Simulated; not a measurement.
# Pt: energies, forces and stress near the listed structure, part 2 of 2

How do energy, forces, pressure and gap of Pt change under swapped elements, distortions that keep the symmetry? Each case is one self-consistent run.

DFT PBE, scalar-relativistic, plane waves, PAW.

## 6. Changing settings: mp_grid.grid [14, 14, 14], occupations.method fermi_dirac, occupations.width 0.3, dr2_threshold 1.0e-08

The COD entry's cell or inner coordinates are ideal or old and differ from later refinements, so a difference from it is no clean test against experiment.

input.yaml

```yaml
crystal:
  lattice:
    - [0.0, 1.964909282, 1.964909282]
    - [1.964909282, 0.0, 1.964909282]
    - [1.964909282, 1.964909282, 0.0]
  atoms:
    - { symbol: Ir, position: [0.0, 0.0, 0.0] }
basis:
  ecutwfc: 420
kpoints:
  mp_grid: { grid: [14, 14, 14] }
hamiltonian:
  xc: pbe
scf:
  occupations: { method: fermi_dirac, width: 0.3 }
  convergence: { dr2_threshold: 1.0e-08 }
output:
  forces: true
  eigenvalues: true
  stress: true
```

Run with:

```bash
$ dft run input.yaml --threads 1 --pin off --max-ram 1331MiB --backend cpu --events-out ev --progress --plain --runs-dir out
```

Log (excerpt; [...] marks lines left out):

```text
Warning: output.stress: scf.convergence.dr2_threshold = 1e-8 eV is looser than the 1e-10 eV advised for a printed stress (1e-10 eV for each atom of the cell: 1). What an SCF threshold leaves in a stress goes as its square root, and in the free energy as the threshold itself, and one [...]
Warning: RAYON_NUM_THREADS=1 ignored (pool sized by the plan → 1); use --threads N
[...]
Pseudopotentials: kind: paw
Pseudopotential: Ir, paw, valence charge 17, recommended cutoff 420 eV (normal), Ir.paw
Functional definition: PBE
[...]
Crystal: 1 atoms, lattice volume = 15.173 Å³
Basis set: ecut = 420 eV, 307 PW (Γ), exchange–correlation on 40×40×40 points (8 copies of the dense FFT grid, shifted against one another)
Bands: 13, of which v1, the nominal top of the filled ones, is band 9 counted from 1 (8 counted from 0)
Symmetry: 48 space group operations
Space group: Fm-3m (ITA 225), of the structure as read, at distance tolerance 2.5e-5 Å
k-points: 104 of 2744
[...]
SCF iter   1: F=—  HF=-11935.437394 eV  |F-HF|=—  |Δ(HF+E_count)|=         —  Δρ=4.43e-3  dr2=5.81e-4  ethr=1.77e-3  ⟨swp⟩=5.0  Hψ=6473  notcnv=0
[...]
SCF iter   7: F=-11935.438455 eV  HF=-11935.438455 eV  |F-HF|=3.46e-11  |Δ(HF+E_count)|=   5.46e-9  Δρ=6.90e-7  dr2=6.42e-11  ethr=5.88e-11  ⟨swp⟩=4.0  Hψ=3977  notcnv=0
[...]
SCF converged after 7 iterations
Free energy (F): -11935.438455 eV
[...]
E sigma→0 (E₀):  -11935.273291 eV
Entropy (-TS):   -0.330329 eV (-330.329 meV/atom)
Fermi energy:    23.587893 eV
[...]
--- Forces (eV/Å), atoms counted from 1 ---
  atom   1  Ir    -0.00000000     0.00000000     0.00000000
[...]
--- Stress (GPa, compression-positive) ---
      -10.998188       0.000000       0.000000
        0.000000     -10.998188       0.000000
        0.000000       0.000000     -10.998188
  P = ⅓ Tr σ = -10.9982 GPa (-109.982 kbar)
--- Band table (eV; the first three rows and the last of 104) ---
  k-point 0: bands = ["-69.0089", "-25.5587", "-25.5587", "-25.5587", "13.2379", "20.1566", "20.1566", "20.1566", "22.5649", "22.5649", "37.4226", "42.5420", "42.5420"]
[...]
```

Wall time 3 s (1 thread of an x86-64 CPU, shared host); peak memory 0.29 GiB.

| run | ending | energy change | pressure (GPa) | gap (eV) | force (eV/Å) | cycles | time |
| --- | --- | --- | --- | --- | --- | --- | --- |
| step 5 | converged | 0 | -14.1 | 0.00 | 0.00 | 6 | 4.6 s |
| variant | converged | +6.0 meV/atom (σ→0) | -11.0 | 0.00 | 0.00 | 7 | 3 s |

Changing the k-point mesh, smearing and convergence setting moves the energy by +6.0 meV/atom (σ→0 values), and the pressure goes from -14.1 to -11.0 GPa. More than one kind of setting changed, and this run alone doesn't tell their shares apart. Cost: 7 SCF cycles against 6, 3 s against 4.6 s. The variant is not converged in its settings.

## 7. Substitution of an element, cell strained: Pt → Ta, first probe

The change: Ta takes all sites of Pt, and lengths are scaled by 1.150 as a first guess of the size; strain xx, yy, zz, yz, xz, xy = -3.8, -3.8, -3.8, +0.0, +0.0, +0.0 %.

input.yaml

```yaml
crystal:
  lattice:
    - [0.0, 2.1661598651, 2.1661598651]
    - [2.1661598651, 0.0, 2.1661598651]
    - [2.1661598651, 2.1661598651, 0.0]
  atoms:
    - { symbol: Ta, position: [0.0, 0.0, 0.0] }
basis:
  ecutwfc: 420
kpoints:
  mp_grid: { grid: [8, 8, 8] }
hamiltonian:
  xc: pbe
scf:
  occupations: { method: gaussian, width: 0.1 }
output:
  forces: true
  stress: true
  eigenvalues: true
```

Run with:

```bash
$ dft run input.yaml --threads 1 --pin off --max-ram 1331MiB --backend cpu --events-out ev --progress --plain --runs-dir out
```

Log (excerpt; [...] marks lines left out):

```text
[...]
SCF converged after 6 iterations
Free energy (F): -9931.948957 eV
[...]
E sigma→0 (E₀):  -9931.944286 eV
Entropy (-TS):   -0.009341 eV (-9.341 meV/atom)
Fermi energy:    16.558041 eV
[...]
--- Forces (eV/Å), atoms counted from 1 ---
  atom   1  Ta    -0.00000000    -0.00000000     0.00000000
[...]
--- Stress (GPa, compression-positive) ---
      -11.794577       0.000000       0.000000
       -0.000000     -11.794577      -0.000000
       -0.000000      -0.000000     -11.794577
  P = ⅓ Tr σ = -11.7946 GPa (-117.946 kbar)
--- Band table (eV; the first three rows and the last of 29) ---
  k-point 0: bands = ["-51.2563", "-17.3307", "-17.3307", "-17.3307", "8.7778", "17.0063", "17.0063", "17.0063", "19.6914", "19.6914", "28.5082"]
[...]
```

Wall time 1.6 s (1 thread of an x86-64 CPU, shared host); peak memory 0.28 GiB.

## 8. One element swapped, cell strained: Pt → Ta

Edit input.yaml of step 7 so:

```diff
@@ -10,3 +10,3 @@
 kpoints:
-  mp_grid: { grid: [8, 8, 8] }
+  mp_grid: { grid: [16, 16, 16] }
 hamiltonian:
```

Run with:

```bash
$ dft run input.yaml --threads 1 --pin off --max-ram 1331MiB --backend cpu --events-out ev --progress --plain --runs-dir out
```

Log (excerpt; [...] marks lines left out):

```text
Warning: RAYON_NUM_THREADS=1 ignored (pool sized by the plan → 1); use --threads N
[...]
Pseudopotentials: kind: paw
Pseudopotential: Ta, paw, valence charge 13, recommended cutoff 420 eV (normal), Ta.paw
Functional definition: PBE
[...]
Crystal: 1 atoms, lattice volume = 20.328 Å³
Basis set: ecut = 420 eV, 411 PW (Γ), exchange–correlation on 48×48×48 points (8 copies of the dense FFT grid, shifted against one another)
Bands: 11, of which v1, the nominal top of the filled ones, is band 7 counted from 1 (6 counted from 0)
Symmetry: 48 space group operations
Space group: Fm-3m (ITA 225), of the structure as read, at distance tolerance 2.7e-5 Å
k-points: 145 of 4096
[...]
SCF iter   1: F=—  HF=-9931.952528 eV  |F-HF|=—  |Δ(HF+E_count)|=         —  Δρ=3.19e-3  dr2=1.33e-3  ethr=1.77e-3  ⟨swp⟩=5.2  Hψ=8944  notcnv=0
[...]
SCF iter   6: F=-9931.952591 eV  HF=-9931.952591 eV  |F-HF|=2.26e-9  |Δ(HF+E_count)|=   2.56e-8  Δρ=8.55e-6  dr2=5.59e-9  ethr=7.53e-10  ⟨swp⟩=3.7  Hψ=5637  notcnv=0
[...]
SCF converged after 6 iterations
Free energy (F): -9931.952591 eV
[...]
E sigma→0 (E₀):  -9931.949327 eV
Entropy (-TS):   -0.006527 eV (-6.527 meV/atom)
Fermi energy:    16.553680 eV
[...]
--- Forces (eV/Å), atoms counted from 1 ---
  atom   1  Ta    -0.00000000    -0.00000000    -0.00000000
[...]
--- Stress (GPa, compression-positive) ---
      -12.607640       0.000000      -0.000000
        0.000000     -12.607640       0.000000
       -0.000000       0.000000     -12.607640
  P = ⅓ Tr σ = -12.6076 GPa (-126.076 kbar)
--- Band table (eV; the first three rows and the last of 145) ---
  k-point 0: bands = ["-51.2372", "-17.3137", "-17.3137", "-17.3137", "8.7780", "17.0125", "17.0125", "17.0125", "19.7015", "19.7015", "28.5023"]
[...]
```

Run time: 4.1 s. Hardware: 1 thread of an x86-64 CPU, shared host; peak memory 0.32 GiB.

## 9. Changed: chi_scale 0.3

Edit input.yaml of step 8 so:

```diff
@@ -15,5 +15,6 @@
   occupations: { method: gaussian, width: 0.1 }
+  initial_density: { chi_scale: 0.3 }
 output:
   forces: true
+  eigenvalues: true
   stress: true
-  eigenvalues: true
```

Run with:

```bash
$ dft run input.yaml --threads 1 --pin off --max-ram 1331MiB --backend cpu --events-out ev --progress --plain --runs-dir out
```

Log (excerpt; [...] marks lines left out):

```text
Warning: RAYON_NUM_THREADS=1 ignored (pool sized by the plan → 1); use --threads N
[...]
Pseudopotentials: kind: paw
Pseudopotential: Ta, paw, valence charge 13, recommended cutoff 420 eV (normal), Ta.paw
Functional definition: PBE
[...]
Crystal: 1 atoms, lattice volume = 20.328 Å³
Basis set: ecut = 420 eV, 411 PW (Γ), exchange–correlation on 48×48×48 points (8 copies of the dense FFT grid, shifted against one another)
Bands: 11, of which v1, the nominal top of the filled ones, is band 7 counted from 1 (6 counted from 0)
Symmetry: 48 space group operations
Space group: Fm-3m (ITA 225), of the structure as read, at distance tolerance 2.7e-5 Å
k-points: 145 of 4096
[...]
SCF iter   1: F=—  HF=-9932.104671 eV  |F-HF|=—  |Δ(HF+E_count)|=         —  Δρ=4.76e-2  dr2=4.67e-1  ethr=3.10e-3  ⟨swp⟩=5.1  Hψ=8419  notcnv=0
[...]
SCF iter   6: F=-9931.952591 eV  HF=-9931.952591 eV  |F-HF|=1.46e-10  |Δ(HF+E_count)|=   3.24e-8  Δρ=1.87e-6  dr2=1.04e-10  ethr=7.69e-10  ⟨swp⟩=6.2  Hψ=7084  notcnv=0
[...]
SCF converged after 6 iterations
Free energy (F): -9931.952591 eV
[...]
E sigma→0 (E₀):  -9931.949327 eV
Entropy (-TS):   -0.006527 eV (-6.527 meV/atom)
Fermi energy:    16.553654 eV
[...]
--- Forces (eV/Å), atoms counted from 1 ---
  atom   1  Ta    -0.00000000    -0.00000000     0.00000000
[...]
--- Stress (GPa, compression-positive) ---
      -12.607821       0.000000      -0.000000
        0.000000     -12.607821      -0.000000
       -0.000000       0.000000     -12.607821
  P = ⅓ Tr σ = -12.6078 GPa (-126.078 kbar)
--- Band table (eV; the first three rows and the last of 145) ---
  k-point 0: bands = ["-51.2372", "-17.3137", "-17.3137", "-17.3137", "8.7780", "17.0124", "17.0125", "17.0125", "19.7015", "19.7015", "28.5023"]
[...]
```

It took 4.2 s on 1 thread of an x86-64 CPU, shared host; peak memory 0.31 GiB.

| run | ending | energy change | pressure (GPa) | gap (eV) | force (eV/Å) | cycles | time |
| --- | --- | --- | --- | --- | --- | --- | --- |
| step 8 | converged | 0 | -12.6 | 0.00 | 0.00 | 6 | 4.1 s |
| variant | converged | 0.0 meV/atom | -12.6 | 0.00 | 0.00 | 6 | 4.2 s |

Energy and cycle count are those of the reference, so the change (start) left the result and the number of cycles as they were.

## 10. A distortion that keeps the symmetry

Against the listed cell: strain xx, yy, zz, yz, xz, xy = -1.1, -1.1, -1.1, +0.0, +0.0, +0.0 %.

input.yaml

```yaml
crystal:
  lattice:
    - [0.0, 1.936911312, 1.936911312]
    - [1.936911312, 0.0, 1.936911312]
    - [1.936911312, 1.936911312, 0.0]
  atoms:
    - { symbol: Pt, position: [0.0, 0.0, 0.0] }
basis:
  ecutwfc: 420
kpoints:
  mp_grid: { grid: [18, 18, 18] }
hamiltonian:
  xc: pbe
scf:
  occupations: { method: gaussian, width: 0.1 }
output:
  forces: true
  stress: true
  eigenvalues: true
```

Run with:

```bash
$ dft run input.yaml --threads 1 --pin off --max-ram 1331MiB --backend cpu --events-out ev --progress --plain --runs-dir out
```

Log (excerpt; [...] marks lines left out):

```text
Warning: RAYON_NUM_THREADS=1 ignored (pool sized by the plan → 1); use --threads N
[...]
Pseudopotentials: kind: paw
Pseudopotential: Pt, paw, valence charge 18, recommended cutoff 420 eV (normal), Pt.paw
Functional definition: PBE
[...]
Crystal: 1 atoms, lattice volume = 14.533 Å³
Basis set: ecut = 420 eV, 283 PW (Γ), exchange–correlation on 40×40×40 points (8 copies of the dense FFT grid, shifted against one another)
Bands: 13, of which v1, the nominal top of the filled ones, is band 9 counted from 1 (8 counted from 0)
Symmetry: 48 space group operations
Space group: Fm-3m (ITA 225), of the structure as read, at distance tolerance 2.4e-5 Å
k-points: 195 of 5832
[...]
SCF iter   1: F=—  HF=-12522.944527 eV  |F-HF|=—  |Δ(HF+E_count)|=         —  Δρ=2.89e-3  dr2=1.76e-4  ethr=1.77e-3  ⟨swp⟩=5.0  Hψ=14071  notcnv=0
[...]
SCF iter   6: F=-12522.944928 eV  HF=-12522.944928 eV  |F-HF|=8.89e-10  |Δ(HF+E_count)|=   1.56e-8  Δρ=3.91e-6  dr2=1.63e-9  ethr=3.84e-10  ⟨swp⟩=2.6  Hψ=8677  notcnv=0
[...]
SCF converged after 6 iterations
Free energy (F): -12522.944928 eV
[...]
E sigma→0 (E₀):  -12522.939921 eV
Entropy (-TS):   -0.010013 eV (-10.013 meV/atom)
Fermi energy:    24.580111 eV
[...]
--- Forces (eV/Å), atoms counted from 1 ---
  atom   1  Pt    -0.00000000     0.00000000    -0.00000000
[...]
--- Stress (GPa, compression-positive) ---
       22.305061       0.000000       0.000000
        0.000000      22.305061      -0.000000
        0.000000       0.000000      22.305061
  P = ⅓ Tr σ = 22.3051 GPa (223.051 kbar)
--- Band table (eV; the first three rows and the last of 195) ---
  k-point 0: bands = ["-74.0750", "-28.0456", "-28.0456", "-28.0456", "13.9240", "20.5376", "20.5376", "20.5376", "22.8335", "22.8335", "39.0870", "44.2338", "44.2338"]
[...]
```

Run time: 4.1 s. Hardware: 1 thread of an x86-64 CPU, shared host; peak memory 0.32 GiB.

## 11. Results

What follows sums up all 2 parts.

```
step                                         case  energy (meV/atom)  pressure (GPa)  largest force (eV/Å)  gap on the mesh (eV)
   2              a change within the space group               +0.0            56.2                  0.00                  0.00
   5  one element swapped, cell strained: Pt → Ir                n/a           -14.1                  0.00                  0.00
   8  one element swapped, cell strained: Pt → Ta                n/a           -12.6                  0.00                  0.00
  10         a distortion that keeps the symmetry             -255.7            22.3                  0.00                  0.00
```

Energies are counted from step 2, with the smearing taken to zero. Other atoms or functionals have another zero of energy (n/a). A gap of 0.00 means none on the mesh at this level.

What this shows: The distorted cells of the listed formula and level show no gap on the mesh. Spin-orbit coupling is left out for Ir, Pt, Ta.
